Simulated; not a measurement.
# Mg: altered inputs and their outcomes

Aim, for Mg: make a base run at the listed cell, then alter the input in ways that users do by mistake, and trace each outcome to its cause.

Method: DFT PBE, scalar-relativistic, plane waves, PAW for the base; runs at other levels say so in their headings and inputs.

## Step 1: The structure to begin with

Symmetry: I4/mmm, No. 139, tetragonal system. Conventional cell: a = 3.672 Å, b = 3.672 Å, c = 3.359 Å, α = 90.00°, β = 90.00°, γ = 90.00°. Mg (site symmetry 4/mmm) has 10 Mg at 3.09 to 3.36 Å as nearest neighbours.

Coordinates:

```cif
data_structure
_symmetry_space_group_name_H-M 'P 1'
_symmetry_Int_Tables_number 1
_cell_length_a 3.0923
_cell_length_b 3.0923
_cell_length_c 3.0923
_cell_angle_alpha 107.155
_cell_angle_beta 107.155
_cell_angle_gamma 114.210
_cell_volume 22.64
loop_
_atom_site_label
_atom_site_type_symbol
_atom_site_fract_x
_atom_site_fract_y
_atom_site_fract_z
_atom_site_occupancy
Mg1 Mg 0.00000 0.00000 0.00000 1
```

Source of the structure: the Materials Project (structure only). It is taken as it stands there.

## Step 2: Quick check of gap, pressure and forces

input.yaml reads:

```yaml
crystal:
  lattice:
    - [-1.83599163, 1.83599163, 1.67940402]
    - [1.83599163, -1.83599163, 1.67940402]
    - [1.83599163, 1.83599163, -1.67940402]
  atoms:
    - { symbol: Mg, position: [0.0, 0.0, 0.0] }
basis:
  ecutwfc: 420
kpoints:
  mp_grid: { grid: [8, 8, 8] }
hamiltonian:
  xc: pbe
scf:
  occupations: { method: gaussian, width: 0.1 }
output:
  forces: true
  stress: true
  eigenvalues: true
```

What it wrote, shortened:

```text
Warning: RAYON_NUM_THREADS=2 ignored (pool sized by the plan → 2); use --threads N
[...]
Pseudopotentials: kind: paw
Pseudopotential: Mg, paw, valence charge 10, recommended cutoff 420 eV (normal), Mg.paw
Functional definition: PBE
[...]
Crystal: 1 atoms, lattice volume = 22.644 Å³
Basis set: ecut = 420 eV, 433 PW (Γ), exchange–correlation on 48×48×48 points (8 copies of the dense FFT grid, shifted against one another)
Bands: 9, of which v1, the nominal top of the filled ones, is band 5 counted from 1 (4 counted from 0)
Symmetry: 16 space group operations
Space group: I4/mmm (ITA 139), of the structure as read, at distance tolerance 2.8e-5 Å
k-points: 59 of 512
[...]
SCF iter   1: F=—  HF=-1923.776564 eV  |F-HF|=—  |Δ(HF+E_count)|=         —  Δρ=4.90e-4  dr2=5.64e-5  ethr=1.77e-3  ⟨swp⟩=5.4  Hψ=3707  notcnv=0
[...]
SCF iter   6: F=-1923.776675 eV  HF=-1923.776675 eV  |F-HF|=3.41e-12  |Δ(HF+E_count)|=  6.48e-11  Δρ=1.30e-7  dr2=1.58e-12  ethr=1.00e-12  ⟨swp⟩=1.2  Hψ=1607  notcnv=0
[...]
SCF converged after 6 iterations
Free energy (F): -1923.776675 eV
[...]
E sigma→0 (E₀):  -1923.776047 eV
Entropy (-TS):   -0.001256 eV (-1.256 meV/atom)
Fermi energy:    5.734037 eV
[...]
--- Forces (eV/Å), atoms counted from 1 ---
  atom   1  Mg     0.00000000     0.00000000    -0.00000000
[...]
--- Stress (GPa, compression-positive) ---
        0.674607       0.000000      -0.000000
        0.000000       0.674607       0.000000
       -0.000000      -0.000000       0.124712
  P = ⅓ Tr σ = 0.4913 GPa (4.913 kbar)
--- Band table (eV; the first three rows and the last of 59) ---
  k-point 0: bands = ["-70.2415", "-36.9798", "-36.9798", "-36.9716", "-1.2235", "17.7259", "19.5784", "19.5784", "19.9124"]
[...]
```

It took 0.42 s on 2 threads of an Arm CPU, shared host; peak memory 0.25 GiB.

From the probe: pressure 0.5 GPa, largest force 0.00 eV/Å, gap on this mesh none (metal). The gap decides the next run's mesh: 16×16×16 points.

## Step 3: Base run on a denser mesh

input.yaml: that of step 2 with these lines changed.

```diff
@@ -10,3 +10,3 @@
 kpoints:
-  mp_grid: { grid: [8, 8, 8] }
+  mp_grid: { grid: [16, 16, 16] }
 hamiltonian:
@@ -19 +19,2 @@
   eigenvalues: true
+  populations: true
```

What it wrote, shortened:

```text
Warning: RAYON_NUM_THREADS=2 ignored (pool sized by the plan → 2); use --threads N
[...]
Pseudopotentials: kind: paw
Pseudopotential: Mg, paw, valence charge 10, recommended cutoff 420 eV (normal), Mg.paw
Functional definition: PBE
[...]
Crystal: 1 atoms, lattice volume = 22.644 Å³
Basis set: ecut = 420 eV, 433 PW (Γ), exchange–correlation on 48×48×48 points (8 copies of the dense FFT grid, shifted against one another)
Bands: 9, of which v1, the nominal top of the filled ones, is band 5 counted from 1 (4 counted from 0)
Symmetry: 16 space group operations
Space group: I4/mmm (ITA 139), of the structure as read, at distance tolerance 2.8e-5 Å
k-points: 349 of 4096
[...]
SCF iter   1: F=—  HF=-1923.774220 eV  |F-HF|=—  |Δ(HF+E_count)|=         —  Δρ=4.17e-4  dr2=3.36e-5  ethr=1.77e-3  ⟨swp⟩=5.4  Hψ=21926  notcnv=0
[...]
SCF iter   6: F=-1923.774327 eV  HF=-1923.774327 eV  |F-HF|=2.27e-12  |Δ(HF+E_count)|=  7.96e-12  Δρ=1.38e-7  dr2=3.16e-12  ethr=1.92e-12  ⟨swp⟩=1.7  Hψ=9515  notcnv=0
[...]
SCF converged after 6 iterations
Free energy (F): -1923.774327 eV
[...]
E sigma→0 (E₀):  -1923.773334 eV
Entropy (-TS):   -0.001986 eV (-1.986 meV/atom)
Fermi energy:    5.835780 eV
[...]
--- Forces (eV/Å), atoms counted from 1 ---
  atom   1  Mg     0.00000000     0.00000000     0.00000000
[...]
--- Stress (GPa, compression-positive) ---
        0.376526      -0.000000       0.000000
       -0.000000       0.376526       0.000000
        0.000000       0.000000       0.927542
  P = ⅓ Tr σ = 0.5602 GPa (5.602 kbar)
--- Band table (eV; the first three rows and the last of 349) ---
  k-point 0: bands = ["-70.2394", "-36.9777", "-36.9777", "-36.9701", "-1.2235", "17.7262", "19.5784", "19.5784", "19.9119"]
[...]
--- Löwdin populations: 1 site ---
  site symbol       q [e]
     0     Mg      9.4627
  spilling = 0.053725 (of n_electrons = 10.000000)
```

Wall time 2 s (2 threads of an Arm CPU, shared host); peak memory 0.33 GiB.

By site:

```csv
atom,Löwdin electrons
Mg1,9.46
```

The Löwdin counts miss 0.54 of the 10 electrons, which the atomic orbitals do not span, so they are no charges.

Read-out: -1923.7733 eV/atom at zero smearing, pressure 0.56 GPa and no gap on the mesh.

The trials below also drop the population analysis, and some take a cap on SCF cycles, a coarser mesh or a wider smearing so that they end quickly.

## Step 4: Trial 1: the input is changed

input.yaml: that of step 3 with these lines changed.

```diff
@@ -15,2 +15,3 @@
   occupations: { method: gaussian, width: 0.1 }
+  max_iter: 3
 output:
@@ -19,2 +20 @@
   eigenvalues: true
-  populations: true
```

What it wrote, shortened:

```text
Warning: RAYON_NUM_THREADS=2 ignored (pool sized by the plan → 2); use --threads N
[...]
Pseudopotentials: kind: paw
Pseudopotential: Mg, paw, valence charge 10, recommended cutoff 420 eV (normal), Mg.paw
Functional definition: PBE
[...]
Crystal: 1 atoms, lattice volume = 22.644 Å³
Basis set: ecut = 420 eV, 433 PW (Γ), exchange–correlation on 48×48×48 points (8 copies of the dense FFT grid, shifted against one another)
Bands: 9, of which v1, the nominal top of the filled ones, is band 5 counted from 1 (4 counted from 0)
Symmetry: 16 space group operations
Space group: I4/mmm (ITA 139), of the structure as read, at distance tolerance 2.8e-5 Å
k-points: 349 of 4096
[...]
SCF iter   1: F=—  HF=-1923.774314 eV  |F-HF|=—  |Δ(HF+E_count)|=         —  Δρ=3.78e-4  dr2=2.31e-5  ethr=1.77e-3  ⟨swp⟩=4.0  Hψ=39047  notcnv=0
[...]
SCF iter   3: F=-1923.774327 eV  HF=-1923.774327 eV  |F-HF|=1.53e-8  |Δ(HF+E_count)|=   4.23e-6  Δρ=8.83e-6  dr2=6.37e-9  ethr=1.00e-9  ⟨swp⟩=4.6  Hψ=17334  notcnv=0
[...]
SCF converged after 3 iterations
Free energy (F): -1923.774327 eV
[...]
E sigma→0 (E₀):  -1923.773334 eV
Entropy (-TS):   -0.001986 eV (-1.986 meV/atom)
Fermi energy:    5.835767 eV
[...]
--- Forces (eV/Å), atoms counted from 1 ---
  atom   1  Mg     0.00000000     0.00000000     0.00000000
[...]
--- Stress (GPa, compression-positive) ---
        0.376392       0.000000       0.000000
        0.000000       0.376392       0.000000
        0.000000       0.000000       0.927370
  P = ⅓ Tr σ = 0.5601 GPa (5.601 kbar)
--- Band table (eV; the first three rows and the last of 349) ---
  k-point 0: bands = ["-70.2395", "-36.9777", "-36.9777", "-36.9702", "-1.2235", "17.7261", "19.5784", "19.5784", "19.9119"]
[...]
```

Run time: 1.8 s. Hardware: 2 threads of an Arm CPU, shared host; peak memory 0.33 GiB.

The change (too few SCF iterations allowed) does no harm here: energy and pressure stay within 1 meV/atom and 0.3 GPa of the sound run.

## Step 5: Trial 2

input.yaml: that of step 3 with these lines changed.

```diff
@@ -13,2 +13,3 @@
   xc: pbe
+  hubbard: { sites: [{ species: Mg, l: d, u_eff: 4.0 }] }
 scf:
@@ -19,2 +20 @@
   eigenvalues: true
-  populations: true
```

What it wrote:

```text
Error: inconsistent input (hamiltonian.hubbard.sites[].l, hamiltonian.hubbard.sites[].shell): the file of Mg doesn't list 3d, and it can't be added: PBE doesn't bind the shell 3d of the free atom, whose level lies at +0.58 eV. Type an atom or ion with it (hamiltonian.pseudopotentials.projection_atoms), take another file or name another shell
```

It took 0.04 s on 2 threads, shared host; peak memory 0.07 GiB.

Cause: The input was turned down. The fault is a Hubbard U on a shell that the atom lacks. The term needs an orbital to project on. The cure is the entry removed.

## Step 6: Trial 3: an altered input

input.yaml: that of step 3 with these lines changed.

```diff
@@ -10,3 +10,3 @@
 kpoints:
-  mp_grid: { grid: [16, 16, 16] }
+  mp_grid: { grid: [1, 1, 1] }
 hamiltonian:
@@ -19,2 +19 @@
   eigenvalues: true
-  populations: true
```

What it wrote, shortened:

```text
Warning: RAYON_NUM_THREADS=2 ignored (pool sized by the plan → 2); use --threads N
[...]
Pseudopotentials: kind: paw
Pseudopotential: Mg, paw, valence charge 10, recommended cutoff 420 eV (normal), Mg.paw
Functional definition: PBE
[...]
Crystal: 1 atoms, lattice volume = 22.644 Å³
Basis set: ecut = 420 eV, 433 PW (Γ), exchange–correlation on 48×48×48 points (8 copies of the dense FFT grid, shifted against one another)
Bands: 9, of which v1, the nominal top of the filled ones, is band 5 counted from 1 (4 counted from 0)
Symmetry: 16 space group operations
Space group: I4/mmm (ITA 139), of the structure as read, at distance tolerance 2.8e-5 Å
k-points: 1
[...]
SCF iter   1: F=—  HF=-1932.162676 eV  |F-HF|=—  |Δ(HF+E_count)|=         —  Δρ=3.78e-3  dr2=1.58e-3  ethr=1.77e-3  ⟨swp⟩=5.0  Hψ=66  notcnv=0
[...]
SCF iter   6: F=-1932.161805 eV  HF=-1932.161805 eV  |F-HF|=6.82e-12  |Δ(HF+E_count)|=  1.89e-10  Δρ=4.77e-7  dr2=4.49e-11  ethr=1.06e-11  ⟨swp⟩=2.0  Hψ=27  notcnv=0
[...]
SCF converged after 6 iterations
Free energy (F): -1932.161805 eV
[...]
E sigma→0 (E₀):  -1932.161805 eV
Fermi energy:    8.262601 eV
[...]
--- Forces (eV/Å), atoms counted from 1 ---
  atom   1  Mg    -0.00000000     0.00000000     0.00000000
[...]
--- Stress (GPa, compression-positive) ---
      -34.641157       0.000000       0.000000
        0.000000     -34.641157       0.000000
        0.000000       0.000000     -33.563853
  P = ⅓ Tr σ = -34.2821 GPa (-342.821 kbar)
--- Band table (eV) ---
  k-point 0: bands = ["-70.2352", "-36.9808", "-36.9806", "-36.9806", "-1.2179", "17.7431", "19.5932", "19.5932", "19.9153"]
```

Wall time 0.17 s (2 threads of an Arm CPU, shared host); peak memory 0.23 GiB.

What went wrong: The run ends without an error, yet its numbers are not those of the crystal and state that were meant. The fault is one k-point for a metal. One point can't sample a Fermi surface. It gives an energy at zero smearing 8.39 eV per atom below the sound run's, a pressure of -34.3 GPa against 0.6 and a gap of 18.96 eV where the sound run has none. The cure is a converged mesh.

[end of part 1 of 2]
